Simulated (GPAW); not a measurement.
# CdPbS2 (P4/mmm) in GPAW: single point with PBEsol

Aim: the single point of CdPbS2 with PBEsol.

Everything below comes from runs of GPAW 26.7.0. Logs are shortened: lines on timing, memory, paths and dates and some standing lists are left out, and cuts for length are marked. The log counts tension as positive stress, the text compression.

## (1) Starting point

Symmetry: P4/mmm, No. 123, tetragonal system. Conventional cell: a = 4.092 Å, b = 4.092 Å, c = 5.794 Å, α = 90.00°, β = 90.00°, γ = 90.00°. Pb (site symmetry 4/mmm) is surrounded by 6 S at 2.89 to 2.90 Å. Around Cd (site symmetry 4/mmm) lie 6 S at 2.89 to 2.90 Å. S (site symmetry 4/mmm) has 4 Cd at 2.89 Å and 2 Pb at 2.90 Å as nearest neighbours. Around S (site symmetry 4/mmm) lie 4 Pb at 2.89 Å and 2 Cd at 2.90 Å.

The cell comes from a database or a generator and needn't be the stable form of this composition.

## (2) Single point, PBEsol

run.py reads:

```python
from ase import Atoms
from ase.dft.bandgap import bandgap
from ase.io import write
from ase.units import GPa
from gpaw import GPAW, PW, setup_paths

setup_paths.insert(0, '.')

atoms = Atoms(['Pb', 'Cd', 'S', 'S'],
              cell=[[4.091581, 0.0, 0.0],
                    [0.0, 4.091581, 0.0],
                    [0.0, 0.0, 5.794427]],
              scaled_positions=[[0.5, 0.5, 0.5],
                                [0.0, 0.0, 0.0],
                                [0.5, 0.5, 0.0],
                                [0.0, 0.0, 0.5]],
              pbc=True)

calc = GPAW(mode=PW(450),
            xc='PBEsol',
            kpts={'size': (5, 5, 4), 'gamma': True},
            occupations={'name': 'fermi-dirac', 'width': 0.05},
            nbands=32,
            maxiter=120,
            txt='gpaw.txt')
atoms.calc = calc
energy = atoms.get_potential_energy()
forces = atoms.get_forces()
stress = atoms.get_stress()
calc.write('gs.gpw')
write('result.traj', atoms)
print(f'Energy: {energy:.6f} eV')
print('Forces (eV/A):')
print(forces.round(4))
print('Stress (GPa):', (stress / GPa).round(3))
print('Fermi level:', round(calc.get_fermi_level(), 4), 'eV')
print(f'Gap: {bandgap(calc)[0]:.4f} eV, direct: {bandgap(calc, direct=True)[0]:.4f} eV')
```

Potentials or basis: PAW data sets generated in the run's folder for this functional, pw.

Run with:

```console
gpaw-setup -f PBEsol Cd Pb S
OMP_NUM_THREADS=1 python run.py
```

gpaw.txt:

```text
__  _  _
 | _ |_)|_||  |
 |__||  | ||/\| - 26.7.0

Input parameters:
  mode=PW(ecut=450.00000000000006),
  kpts=MonkhorstPack(size=(5, 5, 4), gamma=True),
  maxiter=120,
  nbands=32,
  occupations=Occupations(name='fermi-dirac', width=0.05),
  xc=XC(name='PBEsol')

Diagonalizing LCAO Hamiltonian
Converting LCAO to pw mode
    .---------.
   /|         |
  / |         |
 *  |         |
 |  |         |
 |  |  Pb     |
 S  |         |
 |  .---------.
 | /         /
 |/    S    /
 Cd--------*

Atoms  # Å, Bohr magnetons
|   | symbol |        x |        y |        z |    initial magnetic moments |
|---|--------|----------|----------|----------|-----------------------------|
| 0 |     Pb | 2.045790 | 2.045790 | 2.897213 | ( 0.0000,  0.0000,  0.0000) |
| 1 |     Cd | 0.000000 | 0.000000 | 0.000000 | ( 0.0000,  0.0000,  0.0000) |
| 2 |      S | 2.045790 | 2.045790 | 0.000000 | ( 0.0000,  0.0000,  0.0000) |
| 3 |      S | 0.000000 | 0.000000 | 2.897213 | ( 0.0000,  0.0000,  0.0000) |

Unit cell  # Å
| periodic |        x |        y |        z |  lengths |    angles |
|----------|----------|----------|----------|----------|-----------|
|      yes | 4.091581 | 0.000000 | 0.000000 | 4.091581 | 90.000000 |
|      yes | 0.000000 | 4.091581 | 0.000000 | 4.091581 | 90.000000 |
|      yes | 0.000000 | 0.000000 | 5.794427 | 5.794427 | 90.000000 |

Number of symmetries: 16
Symmetry operations  # r_c * U_cc + t_c -> r_c
|    | kind |            matrix            |
|----|------|------------------------------|
|  0 |  E   |  1, 0, 0,  0, 1, 0,  0, 0, 1 |
|  1 |  σ   |  1, 0, 0,  0, 1, 0,  0, 0,-1 |
|  2 |  σ   |  1, 0, 0,  0,-1, 0,  0, 0, 1 |
|  3 |  C2  |  1, 0, 0,  0,-1, 0,  0, 0,-1 |
|  4 |  σ   |  0, 1, 0,  1, 0, 0,  0, 0, 1 |
|  5 |  C2  |  0, 1, 0,  1, 0, 0,  0, 0,-1 |
|  6 |  C4  |  0, 1, 0, -1, 0, 0,  0, 0, 1 |
|  7 |  S4  |  0, 1, 0, -1, 0, 0,  0, 0,-1 |
|  8 |  C4  |  0,-1, 0,  1, 0, 0,  0, 0, 1 |
|  9 |  S4  |  0,-1, 0,  1, 0, 0,  0, 0,-1 |
| 10 |  σ   |  0,-1, 0, -1, 0, 0,  0, 0, 1 |
| 11 |  C2  |  0,-1, 0, -1, 0, 0,  0, 0,-1 |
| 12 |  σ   | -1, 0, 0,  0, 1, 0,  0, 0, 1 |
| 13 |  C2  | -1, 0, 0,  0, 1, 0,  0, 0,-1 |
| 14 |  C2  | -1, 0, 0,  0,-1, 0,  0, 0, 1 |
| 15 |  i   | -1, 0, 0,  0,-1, 0,  0, 0,-1 |

BZ-sampling:
  Number of BZ points: 100
  Number of IBZ points: 18

  Monkhorst-Pack size: [5, 5, 4]
  Monkhorst-Pack shift: [0.0, 0.0, 0.125]

K-points  # in reciprocal-cell coordinates
|     |                                coordinates |     weight |
|-----|--------------------------------------------|------------|
|   0 | (  0.00000000,   0.00000000,   0.00000000) | 0.01000000 |
|   1 | (  0.00000000,   0.00000000,   0.25000000) | 0.02000000 |
|   2 | (  0.00000000,   0.00000000,   0.50000000) | 0.01000000 |
|   3 | (  0.20000000,   0.00000000,   0.00000000) | 0.04000000 |
|   4 | (  0.20000000,   0.00000000,   0.25000000) | 0.08000000 |
|   5 | (  0.20000000,   0.00000000,   0.50000000) | 0.04000000 |
|   6 | (  0.20000000,   0.20000000,   0.00000000) | 0.04000000 |
|   7 | (  0.20000000,   0.20000000,   0.25000000) | 0.08000000 |
|   8 | (  0.20000000,   0.20000000,   0.50000000) | 0.04000000 |
|   9 | (  0.40000000,   0.00000000,   0.00000000) | 0.04000000 |
| ... |                                            |            |
|  17 | (  0.40000000,   0.40000000,   0.50000000) | 0.04000000 |

Plane wave coefficients: 2116
Cutoff: 450.00000000000006 eV

Spin-components: 1 (collinear spins)
Bands:           32
Projectors:      22
Spin-degeneracy: 2
Datatype:        complex128

Parallelization:
  kpt:    1
  domain: 1
  band:   1

Density:
  Valence electrons: 38.0
  Components: 1
  Grid points: [21 21 30]
  Charge: 0.0  # |e|

Potential:
  Grid points: [21 21 30]

species:
  Pb:
    name:    Lead
    Z:       82.0
    valence: 14
    core:    68
    charge:  0.0  # [|e|]
    compensation charges:
      type: gauss
      rc: 0.38  # [Å]
      lmax: 2
    cutoffs:
      filter: 2.36  # [Å]
      core: 2.43  # [Å]
    projectors
    | kind |    occ | energy [eV] | rcut [Å] |
    |------|--------|-------------|----------|
    |   6s |  2.000 |     -12.024 |    1.259 |
    |   6p |  2.000 |      -3.525 |    1.275 |
    |   5d | 10.000 |     -21.194 |    1.217 |
    |    s |        |      15.187 |    1.259 |
    |    p |        |      23.686 |    1.275 |
    |    d |        |       6.017 |    1.217 |

    Using partial waves for Pb as LCAO basis

  Cd:
    name:    Cadmium
    Z:       48.0
    valence: 12
    core:    36
    charge:  0.0  # [|e|]
    compensation charges:
      type: gauss
      rc: 0.38  # [Å]
      lmax: 2
    cutoffs:
      filter: 2.12  # [Å]
      core: 2.62  # [Å]
    projectors
    | kind |    occ | energy [eV] | rcut [Å] |
    |------|--------|-------------|----------|
    |   5s |  2.000 |      -5.696 |    1.191 |
    |   5p |  0.000 |      -1.145 |    1.228 |
    |   4d | 10.000 |     -11.735 |    1.164 |
    |    s |        |      21.516 |    1.191 |
    |    p |        |      26.066 |    1.228 |
    |    d |        |      15.476 |    1.164 |

    Using partial waves for Cd as LCAO basis

  S:
    name:    Sulfur
    Z:       16.0
    valence: 6
    core:    10
    charge:  0.0  # [|e|]
    compensation charges:
      type: gauss
      rc: 0.24  # [Å]
      lmax: 2
    cutoffs:
      filter: 1.77  # [Å]
      core: 1.66  # [Å]
    projectors
    | kind |    occ | energy [eV] | rcut [Å] |
    |------|--------|-------------|----------|
    |   3s |  2.000 |     -17.192 |    0.974 |
    |   3p |  4.000 |      -6.978 |    0.979 |
    |    s |        |      10.020 |    0.974 |
    |    p |        |      20.234 |    0.979 |
    |    d |        |       0.000 |    0.900 |

    Using partial waves for S as LCAO basis

Reference energy: -740905.703270  # eV

eigensolver:
  PPCG
  Converge bands: occupied
  niter=2

density mixing:
  MSR1-Mixer
  Pratt-step length: 0.05
  Maximum mixing coefficient: 0.75
  Old densities: 10
  SVD Regularization: 0.005
  Good broyden scale: 1.0
  Trust region scale: 1.0
  Backstep threshold: 4.0
  History deletion threshold: 6.0
  Fourier metric: weight=20.0, sigma=0.015

occupation numbers:
  Fermi-Dirac:
    width: 0.0500  # eV

poisson solver:
  ecut: 3600.0000000000005  # eV

xc functional:
  name: PBEsol with 2 nearest neighbor stencil

convergence criteria:
- Maximum [total energy] change in last 3 cyles: 0.0005 eV / valence electron
- Maximum integral of absolute [dens]ity change: 0.0001 electrons / valence electron
- Maximum integral of absolute [eigenst]ate change: 4e-08 eV^2 / valence electron
maximum number of iterations: 120

SCF iterations
|iter     | |      energy | eigst |  dens |
|---------|-|-------------|-------|-------|
|iter:   1| |  -17.038844 | -0.28 |       |
|iter:   2| |  -16.812913 | -1.99 | -1.16 |
|iter:   3| |  -16.100435 | -1.46 | -1.21 |
|iter:   4| |  -16.094939 | -3.30 | -1.82 |
|iter:   5| |  -16.094712c| -3.92 | -2.18 |
|iter:   6| |  -16.093905c| -4.34 | -2.70 |
|iter:   7| |  -16.093930c| -6.22 | -3.29 |
|iter:   8| |  -16.093936c| -6.82 | -3.63 |
|iter:   9| |  -16.093935c| -7.57c| -4.76c|

Converged in 9 steps
Energy contributions relative to reference atoms: (reference = -740905.703270)

Energy contributions:
  Kinetic:          25.647235
  Coulomb:         -25.734681
  Zero:              0.158091
  External:          0.000000
  Xc:              -16.163118
  Entropy:          -0.002926
  Spinorbit:         0.000000
  ----------------------------
  Free energy:     -16.095398
  Extrapolated:    -16.093935

dipole moment: (-26.548907, -26.548907, -37.595831)  # |e|*Ang

Fermi level: 5.614
Eigenvalues  # (at kpt = [0.000, 0.000, 0.000])
| band index |      eig [eV] | occ [0-2] |
|------------|---------------|-----------|
|          0 |       -10.962 |     2.000 |
|        ... |               |           |
|         12 |        -0.447 |     2.000 |
|         13 |         0.720 |     2.000 |
|         14 |         2.495 |     2.000 |
|         15 |         2.495 |     2.000 |
|         16 |         3.878 |     2.000 |
|         17 |         3.939 |     2.000 |
|         18 |         3.939 |     2.000 |
|         19 |         4.729 |     2.000 |
|         20 |        10.035 |     0.000 |
|         21 |        11.764 |     0.000 |
|         22 |        11.764 |     0.000 |
|         23 |        11.784 |     0.000 |
|         24 |        13.076 |     0.000 |
|         25 |        13.076 |     0.000 |
|         26 |        13.173 |     0.000 |
|         27 |        13.761 |     0.000 |
|        ... |               |           |
|         31 |        15.564 |     0.000 |

No gap
No difference between direct/indirect transitions

Forces  # eV/Ang
|        x |       y |       z |
|----------|---------|---------|
|  0.00000 | 0.00000 | 0.00000 |  # Pb   0
|  0.00000 | 0.00000 | 0.00000 |  # Cd   1
| -0.00000 | 0.00000 | 0.00000 |  # S    2
|  0.00000 | 0.00000 | 0.00000 |  # S    3

Stress tensor  # eV/Ang^3
|        x |        y |        z |
|----------|----------|----------|
| 0.029694 | 0.000000 | 0.000000 |
| 0.000000 | 0.029694 | 0.000000 |
| 0.000000 | 0.000000 | 0.030530 |

# Writing to gs.gpw (mode='')
```

Run time: 32 s. Hardware: 1 thread of Arm Neoverse V1, shared host; peak memory 0.17 GiB.

What came out:

```
Free energy            : -16.0954 eV
Pressure               : -4.8 GPa
Band gap on the k mesh : none (metal or under the smearing width)
```

Levels at points of the mesh, in eV from the Fermi level:
```csv
k point,band 17,band 18,band 19,band 20,band 21,band 22
"(0.00, 0.00, 0.00)",-1.74,-1.67,-1.67,-0.89,4.42,6.15
"(0.00, 0.00, 0.50)",-2.05,-2.05,-1.06,1.10,3.04,4.81
```

Caveat: the cutoff is short for stress and forces, so pressures can be off by a GPa or more. The run has no spin-orbit coupling, so splittings on Pb are missing.
